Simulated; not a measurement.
# NaB2: from a guess to a relaxed structure, part 2 of 3

Aim: relax a trial structure of NaB2 and see where it ends.

DFT PBE, scalar-relativistic, plane waves, PAW.

### 3 A loose first relaxation

Input file input.yaml:

```yaml
crystal:
  lattice:
    - [3.70120936, 0.0, 0.0]
    - [-1.85060468, 3.20534133, 0.0]
    - [0.0, 0.0, 9.42095879]
  atoms:
    - { symbol: Na, position: [0.0, 0.0, 0.5] }
    - { symbol: Na, position: [0.0, 0.0, 0.0] }
    - { symbol: B, position: [0.66666667, 0.33333333, 0.37979528] }
    - { symbol: B, position: [0.33333333, 0.66666667, 0.62020472] }
    - { symbol: B, position: [0.33333333, 0.66666667, 0.87979528] }
    - { symbol: B, position: [0.66666667, 0.33333333, 0.12020472] }
basis:
  ecutwfc: 420
kpoints:
  mp_grid: { grid: [6, 6, 2] }
hamiltonian:
  xc: pbe
scf:
  occupations: { method: gaussian, width: 0.1 }
  lower_state_search: "off"
output:
  forces: true
  stress: true
  eigenvalues: true
relax:
  adjacent_minimum: "off"
  f_tol: 0.04
  max_steps: 70
  cell: { stress_tol: 0.4 }
```

Run with:

```console
$ dft run input.yaml --threads 1 --pin off --max-ram 2048MiB --backend cpu --events-out ev --progress --plain --runs-dir out
```

What it wrote:

```text
Warning: RAYON_NUM_THREADS=1 ignored (pool sized by the plan → 1); use --threads N
Engine: dft, x86_64-unknown-linux-gnu
Pseudopotentials: kind: paw
Pseudopotential: Na, paw, valence charge 9, recommended cutoff 420 eV (normal), Na.paw
Pseudopotential: B, paw, valence charge 3, recommended cutoff 420 eV (normal), B.paw
Functional definition: PBE
  parameter kappa = 0.804
  parameter beta = 0.06672455060314922
  exchange = pbe_x(kappa = kappa, mu = beta*pi^2/3)
  correlation = pbe_c(beta = beta)
Crystal: 6 atoms, lattice volume = 111.767 Å³
Basis set: ecut = 420 eV, 2203 PW (Γ), exchange–correlation on 50×50×128 points (8 copies of the dense FFT grid, shifted against one another)
Bands: 21, of which v1, the nominal top of the filled ones, is band 15 counted from 1 (14 counted from 0)
Symmetry: 24 space group operations
Space group: P63/mmc (ITA 194), of the structure as read, at distance tolerance 4.8e-5 Å
k-points: 14 of 72
Non-local potential: Na, projectors of the file, l = 0: 3, l = 1: 2, l = 2: 1
Non-local potential: B, projectors of the file, l = 0: 2, l = 1: 2, l = 2: 1
PAW form: soft (Blöchl's): semilocal exchange-correlation on the pseudo side does not see the compensation charge
PAW one-centre angular grid: Na, 110 points (default); XC on 64 Gauss nodes
PAW one-centre angular grid: B, 110 points (default); XC on 64 Gauss nodes
Initial density: superposition of atomic densities (neutral atoms: chi_scale 0, normalization atom), corrected by the library's trained network
Initial wavefunctions: pseudopotential atomic-orbital guess
Functional: x = pbe(κ = 0.804, μ = 0.2195149727645171), c = pbe(β = 0.06672455060314922)
SCF iter   1: F=—  HF=-3579.957340 eV  |F-HF|=—  |Δ(HF+E_count)|=         —  Δρ=3.46e-3  dr2=1.72e-2  ethr=1.77e-3  ⟨swp⟩=5.4  Hψ=1191  notcnv=0
preconditioner: auto → Kerker (q_TF=auto, 2.191 Å⁻¹)  [metal: Δε(μ)=0.041 eV  Ē_g=4.766 eV  σ=0.100 eV  W_gap=0.23  n_scr=24 (ndim 8)  ℏωp=13.1 eV  f_vac=0.000  D(μ)=6.48/eV (n_scr^D=50)]
SCF iter   2: F=—  HF=-3579.954788 eV  |F-HF|=—  |Δ(HF+E_count)|=   2.55e-3  Δρ=2.09e-3  dr2=6.54e-3  ethr=5.74e-5  ⟨swp⟩=2.6  Hψ=563  notcnv=0
SCF iter   3: F=—  HF=-3579.955599 eV  |F-HF|=—  |Δ(HF+E_count)|=   8.11e-4  Δρ=7.22e-4  dr2=4.96e-4  ethr=2.18e-5  ⟨swp⟩=2.0  Hψ=376  notcnv=0
SCF iter   4: F=—  HF=-3579.955584 eV  |F-HF|=—  |Δ(HF+E_count)|=   1.49e-5  Δρ=2.77e-4  dr2=9.86e-5  ethr=1.65e-6  ⟨swp⟩=2.6  Hψ=494  notcnv=0
SCF iter   5: F=—  HF=-3579.955692 eV  |F-HF|=—  |Δ(HF+E_count)|=   1.08e-4  Δρ=8.68e-5  dr2=1.42e-5  ethr=3.29e-7  ⟨swp⟩=2.8  Hψ=507  notcnv=0
SCF iter   6: F=—  HF=-3579.955698 eV  |F-HF|=—  |Δ(HF+E_count)|=   6.17e-6  Δρ=4.62e-5  dr2=4.49e-6  ethr=4.72e-8  ⟨swp⟩=2.1  Hψ=350  notcnv=0
SCF iter   7: F=—  HF=-3579.955697 eV  |F-HF|=—  |Δ(HF+E_count)|=   6.02e-7  Δρ=7.79e-6  dr2=1.15e-7  ethr=1.50e-8  ⟨swp⟩=2.9  Hψ=485  notcnv=0
SCF iter   8: F=-3579.955697 eV  HF=-3579.955697 eV  |F-HF|=6.81e-10  |Δ(HF+E_count)|=   1.40e-8  Δρ=1.61e-6  dr2=2.53e-9  ethr=3.33e-10  ⟨swp⟩=6.6  Hψ=1031  notcnv=0
SCF 1 converged in 8 iterations: F = -3579.955697 eV  dr2 = 2.53e-9
relax step   1: F+E_penalty+E_count = -3579.95569736 eV  Δ(F+E_penalty+E_count) = +0.000e0 eV  max|allowed force component| = 2.121e0 eV/Å  Δτ_max = 0.0000 Å  P = +0.818 GPa  Ω = 111.767 Å³  (8 SCF iters, dr2 threshold 1.00e-7 eV, accepted)
Crystal: 6 atoms, lattice volume = 109.165 Å³
Basis set: ecut = 420 eV, 2165 PW (Γ), exchange–correlation on 50×50×128 points (8 copies of the dense FFT grid, shifted against one another)
Initial density: handed on by an earlier stage of this run
Initial wavefunctions: those handed on with the density
iter 1 solved again at ethr=5.46e-4 eV; its pass at ethr=3.10e-3 eV (dr2=1.64e-1 eV) is discarded
SCF iter   1: F=—  HF=-3582.662426 eV  |F-HF|=—  |Δ(HF+E_count)|=         —  Δρ=1.45e-2  dr2=1.66e-1  ethr=5.46e-4  ⟨swp⟩=1.0  Hψ=1761  notcnv=0
preconditioner: auto → Kerker (q_TF=auto, 2.200 Å⁻¹)  [metal: Δε(μ)=0.042 eV  Ē_g=5.029 eV  σ=0.100 eV  W_gap=0.23  n_scr=24 (ndim 8)  ℏωp=13.3 eV  f_vac=0.000  D(μ)=5.10/eV (n_scr^D=50)]
SCF iter   2: F=—  HF=-3582.639024 eV  |F-HF|=—  |Δ(HF+E_count)|=   2.34e-2  Δρ=8.09e-3  dr2=5.58e-2  ethr=5.46e-4  ⟨swp⟩=1.0  Hψ=294  notcnv=0
SCF iter   3: F=—  HF=-3582.626850 eV  |F-HF|=—  |Δ(HF+E_count)|=   1.22e-2  Δρ=6.00e-4  dr2=3.71e-4  ethr=1.86e-4  ⟨swp⟩=2.0  Hψ=461  notcnv=0
SCF iter   4: F=—  HF=-3582.626991 eV  |F-HF|=—  |Δ(HF+E_count)|=   1.42e-4  Δρ=1.69e-4  dr2=5.82e-5  ethr=1.24e-6  ⟨swp⟩=2.0  Hψ=337  notcnv=0
SCF iter   5: F=—  HF=-3582.627014 eV  |F-HF|=—  |Δ(HF+E_count)|=   2.30e-5  Δρ=5.47e-5  dr2=3.77e-6  ethr=1.94e-7  ⟨swp⟩=2.0  Hψ=391  notcnv=0
SCF iter   6: F=-3582.627017 eV  HF=-3582.627017 eV  |F-HF|=1.21e-8  |Δ(HF+E_count)|=   2.73e-6  Δρ=2.33e-5  dr2=5.21e-7  ethr=2.00e-9  ⟨swp⟩=5.5  Hψ=1278  notcnv=0
SCF 2 converged in 6 iterations: F = -3582.627017 eV  dr2 = 5.21e-7
relax step   2: F+E_penalty+E_count = -3582.62701710 eV  Δ(F+E_penalty+E_count) = -2.671e0 eV  max|allowed force component| = 3.116e0 eV/Å  Δτ_max = 0.1824 Å  P = -2.058 GPa  Ω = 109.165 Å³  energy of the carried Pulay correction = +6.661e-4 eV  (6 SCF iters, dr2 threshold 6.00e-7 eV, accepted)
Crystal: 6 atoms, lattice volume = 107.336 Å³
Basis set: ecut = 420 eV, 2069 PW (Γ), exchange–correlation on 50×50×128 points (8 copies of the dense FFT grid, shifted against one another)
SCF iter   1: F=—  HF=-3584.540509 eV  |F-HF|=—  |Δ(HF+E_count)|=         —  Δρ=2.60e-2  dr2=1.25e0  ethr=3.10e-3  ⟨swp⟩=6.1  Hψ=1421  notcnv=0
preconditioner: auto → Resta (q_TF=auto, 2.206 Å⁻¹)  ε∞=6.6  [insulator: Δε(μ)=0.140 eV  Ē_g=5.692 eV  σ=0.100 eV  W_gap=0.57  n_scr=24 (ndim 8)  ℏωp=13.4 eV  f_vac=0.000  D(μ)=4.87/eV (n_scr^D=36)  ε∞_Penn≈6.6]
SCF iter   2: F=—  HF=-3584.229802 eV  |F-HF|=—  |Δ(HF+E_count)|=   3.11e-1  Δρ=1.23e-2  dr2=2.27e-1  ethr=3.10e-3  ⟨swp⟩=2.0  Hψ=471  notcnv=0  defer=13
preconditioner: auto → Kerker (q_TF=auto, 2.206 Å⁻¹)  [metal: Δε(μ)=0.024 eV  Ē_g=5.628 eV  σ=0.100 eV  W_gap=0.14  n_scr=24 (ndim 8)  ℏωp=13.4 eV  f_vac=0.000  D(μ)=7.00/eV (n_scr^D=68)]
SCF iter   3: F=—  HF=-3584.159977 eV  |F-HF|=—  |Δ(HF+E_count)|=   6.98e-2  Δρ=2.38e-3  dr2=6.86e-3  ethr=7.56e-4  ⟨swp⟩=2.1  Hψ=446  notcnv=0  defer=13
SCF iter   4: F=—  HF=-3584.158493 eV  |F-HF|=—  |Δ(HF+E_count)|=   1.48e-3  Δρ=4.61e-4  dr2=3.03e-4  ethr=2.29e-5  ⟨swp⟩=2.0  Hψ=451  notcnv=0  defer=13
SCF iter   5: F=—  HF=-3584.158484 eV  |F-HF|=—  |Δ(HF+E_count)|=   8.54e-6  Δρ=1.44e-4  dr2=1.86e-5  ethr=1.01e-6  ⟨swp⟩=2.3  Hψ=405  notcnv=0  defer=13
SCF iter   6: F=—  HF=-3584.158486 eV  |F-HF|=—  |Δ(HF+E_count)|=   2.21e-6  Δρ=4.75e-5  dr2=2.09e-6  ethr=6.21e-8  ⟨swp⟩=2.0  Hψ=481  notcnv=0  defer=13
SCF iter   7: F=-3584.158489 eV  HF=-3584.158489 eV  |F-HF|=1.55e-7  |Δ(HF+E_count)|=   2.12e-6  Δρ=1.13e-5  dr2=2.28e-7  ethr=2.00e-9  ⟨swp⟩=8.9  Hψ=1377  notcnv=0
SCF 3 converged in 7 iterations: F = -3584.158489 eV  dr2 = 2.28e-7
relax step   3: F+E_penalty+E_count = -3584.15848866 eV  Δ(F+E_penalty+E_count) = -1.531e0 eV  max|allowed force component| = 1.007e0 eV/Å  Δτ_max = 0.1983 Å  P = +2.875 GPa  Ω = 107.336 Å³  energy of the carried Pulay correction = +1.144e-3 eV  (7 SCF iters, dr2 threshold 6.00e-7 eV, accepted)
[... from here on, the SCF cycles and remarks between the steps are left out ...]
relax step   4: F+E_penalty+E_count = -3584.22815409 eV  Δ(F+E_penalty+E_count) = -6.967e-2 eV  max|allowed force component| = 1.018e0 eV/Å  Δτ_max = 0.0229 Å  P = -0.756 GPa  Ω = 113.168 Å³  energy of the carried Pulay correction = -3.524e-4 eV  (7 SCF iters, dr2 threshold 6.00e-7 eV, accepted)
relax step   5: F+E_penalty+E_count = -3584.47390909 eV  Δ(F+E_penalty+E_count) = -2.458e-1 eV  max|allowed force component| = 3.995e-1 eV/Å  Δτ_max = 0.0584 Å  P = -0.755 GPa  Ω = 116.510 Å³  energy of the carried Pulay correction = -1.175e-3 eV  (6 SCF iters, dr2 threshold 6.00e-7 eV, accepted)
relax step   6: F+E_penalty+E_count = -3584.73288475 eV  Δ(F+E_penalty+E_count) = -2.590e-1 eV  max|allowed force component| = 7.125e-3 eV/Å  Δτ_max = 0.0438 Å  P = -1.066 GPa  Ω = 117.345 Å³  energy of the carried Pulay correction = -1.377e-3 eV  (6 SCF iters, dr2 threshold 6.00e-7 eV, accepted)
relax step   7: F+E_penalty+E_count = -3585.09412478 eV  Δ(F+E_penalty+E_count) = -3.612e-1 eV  max|allowed force component| = 2.730e-2 eV/Å  Δτ_max = 0.0334 Å  P = -1.628 GPa  Ω = 115.429 Å³  energy of the carried Pulay correction = -9.117e-4 eV  (6 SCF iters, dr2 threshold 6.00e-7 eV, accepted)
relax step   8: F+E_penalty+E_count = -3585.62558004 eV  Δ(F+E_penalty+E_count) = -5.315e-1 eV  max|allowed force component| = 6.197e-2 eV/Å  Δτ_max = 0.0263 Å  P = -2.073 GPa  Ω = 108.543 Å³  energy of the carried Pulay correction = +8.278e-4 eV  (6 SCF iters, dr2 threshold 6.00e-7 eV, accepted)
relax step   9: F+E_penalty+E_count = -3586.09927571 eV  Δ(F+E_penalty+E_count) = -4.737e-1 eV  max|allowed force component| = 3.754e-1 eV/Å  Δτ_max = 0.0342 Å  P = -2.515 GPa  Ω = 102.994 Å³  energy of the carried Pulay correction = +2.311e-3 eV  (6 SCF iters, dr2 threshold 6.00e-7 eV, accepted)
relax step  10: F+E_penalty+E_count = -3586.49729070 eV  Δ(F+E_penalty+E_count) = -3.980e-1 eV  max|allowed force component| = 7.730e-1 eV/Å  Δτ_max = 0.0117 Å  P = -2.874 GPa  Ω = 92.938 Å³  energy of the carried Pulay correction = +5.204e-3 eV  (6 SCF iters, dr2 threshold 6.00e-7 eV, accepted)
relax step  11: F+E_penalty+E_count = -3586.86458304 eV  Δ(F+E_penalty+E_count) = -3.673e-1 eV  max|allowed force component| = 6.205e-1 eV/Å  Δτ_max = 0.0407 Å  P = -0.891 GPa  Ω = 84.644 Å³  energy of the carried Pulay correction = +7.814e-3 eV  (6 SCF iters, dr2 threshold 6.00e-7 eV, accepted)
relax step  12: F+E_penalty+E_count = -3587.05756467 eV  Δ(F+E_penalty+E_count) = -1.930e-1 eV  max|allowed force component| = 1.570e-1 eV/Å  Δτ_max = 0.0035 Å  P = -0.309 GPa  Ω = 75.472 Å³  energy of the carried Pulay correction = +1.097e-2 eV  (6 SCF iters, dr2 threshold 6.00e-7 eV, accepted)
relax step  13: F+E_penalty+E_count = -3587.08582238 eV  Δ(F+E_penalty+E_count) = -2.826e-2 eV  max|allowed force component| = 8.948e-2 eV/Å  Δτ_max = 0.0018 Å  P = +0.742 GPa  Ω = 70.162 Å³  energy of the carried Pulay correction = +1.294e-2 eV  (6 SCF iters, dr2 threshold 6.00e-7 eV, accepted)
relax step  14: F+E_penalty+E_count = -3587.09120431 eV  Δ(F+E_penalty+E_count) = -5.382e-3 eV  max|allowed force component| = 1.448e-2 eV/Å  Δτ_max = 0.0023 Å  P = -0.209 GPa  Ω = 71.998 Å³  energy of the carried Pulay correction = +1.225e-2 eV  (6 SCF iters, dr2 threshold 6.00e-7 eV, accepted)
relax step  15: F+E_penalty+E_count = -3587.15038447 eV  Δ(F+E_penalty+E_count) = -5.918e-2 eV  max|allowed force component| = 6.413e-2 eV/Å  Δτ_max = 0.0000 Å  P = +0.664 GPa  Ω = 71.998 Å³  stress off target by 2.44e0 GPa  SCF on the basis re-selected at this cell (its energy is not comparable with the rows above)  (6 SCF iters)
relax step  16: F+E_penalty+E_count = -3587.15404279 eV  Δ(F+E_penalty+E_count) = -3.658e-3 eV  max|allowed force component| = 8.360e-2 eV/Å  Δτ_max = 0.0006 Å  P = -0.078 GPa  Ω = 71.910 Å³  energy of the carried Pulay correction = -9.342e-5 eV  (6 SCF iters, dr2 threshold 6.00e-7 eV, accepted)
relax step  17: F+E_penalty+E_count = -3587.15426152 eV  Δ(F+E_penalty+E_count) = -2.187e-4 eV  max|allowed force component| = 2.377e-2 eV/Å  Δτ_max = 0.0021 Å  P = -0.018 GPa  Ω = 72.081 Å³  energy of the carried Pulay correction = -1.932e-4 eV  (6 SCF iters, dr2 threshold 4.37e-7 eV, accepted)
Basis set: ecut = 420 eV, 1463 PW (Γ), exchange–correlation on 36×36×180 points (8 copies of the dense FFT grid, shifted against one another)
iter 1 solved again at ethr=4.24e-8 eV; its pass at ethr=3.10e-3 eV (dr2=1.27e-5 eV) is discarded
SCF iter   1: F=—  HF=-3587.154342 eV  |F-HF|=—  |Δ(HF+E_count)|=         —  Δρ=1.98e-4  dr2=6.20e-7  ethr=4.24e-8  ⟨swp⟩=3.3  Hψ=2127  notcnv=0
preconditioner: auto → none  [metal: Δε(μ)=0.067 eV  Ē_g=7.374 eV  σ=0.100 eV  W_gap=0.37  n_scr=8 (ndim 8)  ℏωp=16.4 eV  f_vac=0.000  D(μ)=5.20/eV (n_scr^D=66)]
SCF iter   2: F=—  HF=-3587.154474 eV  |F-HF|=—  |Δ(HF+E_count)|=   1.32e-4  Δρ=9.88e-5  dr2=1.56e-7  ethr=2.07e-9  ⟨swp⟩=2.1  Hψ=426  notcnv=0
SCF iter   3: F=—  HF=-3587.154517 eV  |F-HF|=—  |Δ(HF+E_count)|=   4.29e-5  Δρ=4.88e-6  dr2=2.34e-8  ethr=5.20e-10  ⟨swp⟩=2.0  Hψ=434  notcnv=0
iter 4 did not close the SCF: its close was put off for the readings that it lacked (scf_convergence_deferred on its scf_iter line)
SCF iter   4: F=-3587.154517 eV  HF=-3587.154517 eV  |F-HF|=1.56e-9  |Δ(HF+E_count)|=   6.26e-8  Δρ=1.07e-6  dr2=4.05e-10  ethr=7.79e-11  ⟨swp⟩=2.0  Hψ=356  notcnv=0
iter 5 did not close the SCF: its close was put off for the readings that it lacked (scf_convergence_deferred on its scf_iter line)
SCF iter   5: F=-3587.154517 eV  HF=-3587.154517 eV  |F-HF|=1.05e-11  |Δ(HF+E_count)|=   1.62e-9  Δρ=1.22e-7  dr2=5.87e-12  ethr=1.35e-12  ⟨swp⟩=2.0  Hψ=434  notcnv=0
SCF iter   6: F=-3587.154517 eV  HF=-3587.154517 eV  |F-HF|=9.09e-13  |Δ(HF+E_count)|=  1.14e-11  Δρ=2.54e-8  dr2=1.90e-13  ethr=1.00e-12  ⟨swp⟩=1.2  Hψ=682  notcnv=0
SCF 18 converged in 6 iterations: F = -3587.154517 eV  dr2 = 1.90e-13
relax step  18: F+E_penalty+E_count = -3587.15451703 eV  Δ(F+E_penalty+E_count) = -2.555e-4 eV  max|allowed force component| = 2.394e-2 eV/Å  Δτ_max = 0.0000 Å  P = -0.013 GPa  Ω = 72.081 Å³  stress off target by 2.52e-2 GPa  SCF on the basis re-selected at this cell (its energy is not comparable with the rows above)  (6 SCF iters)
basis re-selected at this cell: Δ(F+E_penalty+E_count) = -2.555e-4 eV, ΔP = +0.005 GPa vs the last step (what re-selecting the basis moved, of the pressure what is left beyond the Pulay correction that the steps carried, after the strain that the cell walked since its last selection, with what the two solves' SCF thresholds leave and, on support functions, any second-order correction that the steps lacked; it is no measure of the basis error at this ecutwfc). The dense FFT grid was sized anew with the basis: this SCF ran on 18×18×90 points, the steps before it on 18×18×81, so part of this shift can come from that change (see relax.cell in the input reference). This SCF's stress stands 2.52e-2 GPa from its target on what of the cell is left free (relax.cell.stress_tol is 4.00e-1 GPa) and its largest allowed force component is 2.39e-2 eV/Å (relax.f_tol is 4.00e-2 eV/Å): within both
SCF converged after 6 iterations
Free energy (F): -3587.154517 eV
Harris-Foulkes:  -3587.154517 eV  (|F-HF|=9.09e-13)
Internal energy: -3587.128541 eV  (E = F + TS)
E sigma→0 (E₀):  -3587.141529 eV
Entropy (-TS):   -0.025976 eV (-4.329 meV/atom)
Fermi energy:    6.211963 eV
--- Per-component energies (eV) ---
  E_band       = -378.233253
  E_kinetic    = 405.493093
  E_local      = -2812.594416  (includes V_loc(G=0)·N_el)
  E_nonlocal   = 286.439686
  E_hartree    = 1036.134637
  E_xc         = -197.757494
  E_vxc        = -241.302869  (∫ρ·V_xc dr)
  E_paw        = -839.595807  (= ΣΔE_a)
  E_vpaw       = -88.537962  (= ΣTr[D̂ρ^β])
  E_aug_tail   = -0.000061  (compensation charges beyond the density's cutoff)
  E_ewald      = -1465.248179
  E_smearing   = -0.025976  (= −TS)
  E_closure    = -0.000000  (closes the sum)
  Σ components = -3587.154517   (vs F -3587.154517, Δ=0.00e0)
--- Forces (eV/Å), atoms counted from 1 ---
  atom   1  Na     0.00000000    -0.00000000     0.00000000
  atom   2  Na     0.00000000     0.00000000     0.00000000
  atom   3  B     -0.00000000     0.00000000     0.02394200
  atom   4  B     -0.00000000    -0.00000000    -0.02394200
  atom   5  B      0.00000000    -0.00000000     0.02394200
  atom   6  B     -0.00000000     0.00000000    -0.02394200
  max |Σ_I F_I| component: 4.63e-18 eV/Å
--- Stress (GPa, compression-positive) ---
       -0.025204       0.000000      -0.000000
        0.000000      -0.025204       0.000000
       -0.000000       0.000000       0.012891
  P = ⅓ Tr σ = -0.0125 GPa (-0.125 kbar)
--- Band table (eV; the first three rows and the last of 14) ---
  k-point 0: bands = ["-46.4723", "-46.4723", "-18.2780", "-18.2775", "-18.1262", "-18.1262", "-18.1262", "-18.1262", "-5.0821", "-4.9795", "-1.1378", "-0.3449", "1.7252", "3.2726", "7.5644", "10.0089", "12.4850", "12.4850", "12.4999", "12.4999", "13.4252"]
  k-point 1: bands = ["-46.4723", "-46.4723", "-18.2777", "-18.2777", "-18.1262", "-18.1262", "-18.1262", "-18.1262", "-5.0323", "-5.0323", "-0.8047", "-0.8047", "2.5007", "2.5007", "8.6603", "8.6603", "12.4927", "12.4927", "12.4927", "12.4927", "15.2377"]
  k-point 2: bands = ["-46.4459", "-46.4459", "-18.2963", "-18.2962", "-18.2431", "-18.2427", "-18.1606", "-18.1606", "-4.4149", "-4.3263", "-0.4156", "0.2923", "2.4107", "3.7685", "8.3056", "9.5745", "10.0586", "11.2316", "11.7068", "11.7153", "12.9396"]
  k-point 13: bands = ["-46.3530", "-46.3530", "-18.5739", "-18.5739", "-18.5739", "-18.5739", "-18.1217", "-18.1217", "0.9513", "0.9513", "3.9011", "3.9011", "3.9233", "3.9233", "5.8061", "5.8061", "6.9770", "6.9770", "7.7875", "7.7875", "7.9648"]
--- Relaxed structure (16 steps of the walk, 16 accepted, 2 SCFs on fresh bases) ---
  F+E_penalty+E_count = -3587.15451703 eV   max|allowed force component| = 2.394e-2 eV/Å   (the final SCF, on the basis selected at the relaxed cell)
  cell:  # Å, volume = 72.0813 Å³
    - [2.6185978293002834, 4.735470141628003e-33, 0.0]
    - [-1.3092989146501417, 2.2677722424688325, 0.0]
    - [0.0, 0.0, 12.138206987908616]
  atoms:
    - { symbol: Na, position: [4.021613820887663e-34, -2.795622407590565e-34, 0.5] }
    - { symbol: Na, position: [8.141874001723041e-34, -1.7316168644031109e-34, 3.8361352832308964e-21] }
    - { symbol: B, position: [0.6666666666666666, 0.3333333333333333, 0.31806792141887497] }
    - { symbol: B, position: [0.3333333333333333, 0.6666666666666666, 0.6819320785811251] }
    - { symbol: B, position: [0.3333333333333333, 0.6666666666666666, 0.818067921418875] }
    - { symbol: B, position: [0.6666666666666666, 0.3333333333333333, 0.18193207858112517] }
```

It took 31 s on 1 thread of Intel Xeon Platinum 8375C at 2.90GHz (Ice Lake), shared host; peak memory 0.41 GiB.

The steps of the relaxation:

| step | E - E(step 1) (eV/cell) | largest force component (eV/Å) | pressure (GPa) | volume (Å³) |
| --- | --- | --- | --- | --- |
| 1 | 0.0000 | 2.1210 | 0.82 | 111.77 |
| 2 | -2.6713 | 3.1163 | -2.06 | 109.16 |
| 3 | -4.2028 | 1.0072 | 2.88 | 107.34 |
| 4 | -4.2725 | 1.0183 | -0.76 | 113.17 |
| 5 | -4.5182 | 0.3995 | -0.76 | 116.51 |
| 6 | -4.7772 | 0.0071 | -1.07 | 117.34 |
| 7 | -5.1384 | 0.0273 | -1.63 | 115.43 |
| 8 | -5.6699 | 0.0620 | -2.07 | 108.54 |
| 9 | -6.1436 | 0.3754 | -2.51 | 102.99 |
| 10 | -6.5416 | 0.7730 | -2.87 | 92.94 |
| 11 | -6.9089 | 0.6205 | -0.89 | 84.64 |
| 12 | -7.1019 | 0.1570 | -0.31 | 75.47 |
| 13 | -7.1301 | 0.0895 | 0.74 | 70.16 |
| 14 | -7.1355 | 0.0145 | -0.21 | 72.00 |
| 15 | -7.1947 | 0.0641 | 0.66 | 72.00 |
| 16 | -7.1983 | 0.0836 | -0.08 | 71.91 |
| 17 | -7.1986 | 0.0238 | -0.02 | 72.08 |
| 18 | -7.1988 | 0.0239 | -0.01 | 72.08 |

Step 1 is the start. Steps 15, 18 each repeat the geometry before them on a plane-wave basis chosen anew, so the energy can jump there without any move.

|  | before | after | change |
| --- | --- | --- | --- |
| a (Å) | 3.701 | 2.619 | -29.3 % |
| b (Å) | 3.701 | 2.619 | -29.3 % |
| c (Å) | 9.421 | 12.138 | +28.8 % |
| volume (Å³/atom) | 18.63 | 12.01 | -35.5 % |
| shortest distance (Å) | 2.418 | 1.652 | -31.7 % |
| space group (0.01 Å) | P6_3/mmc | P6_3/mmc | same |

Forces and stress were held to the start's 24 operations: a distortion of lower symmetry was not tested.

(Continued in part 3 of 3.)
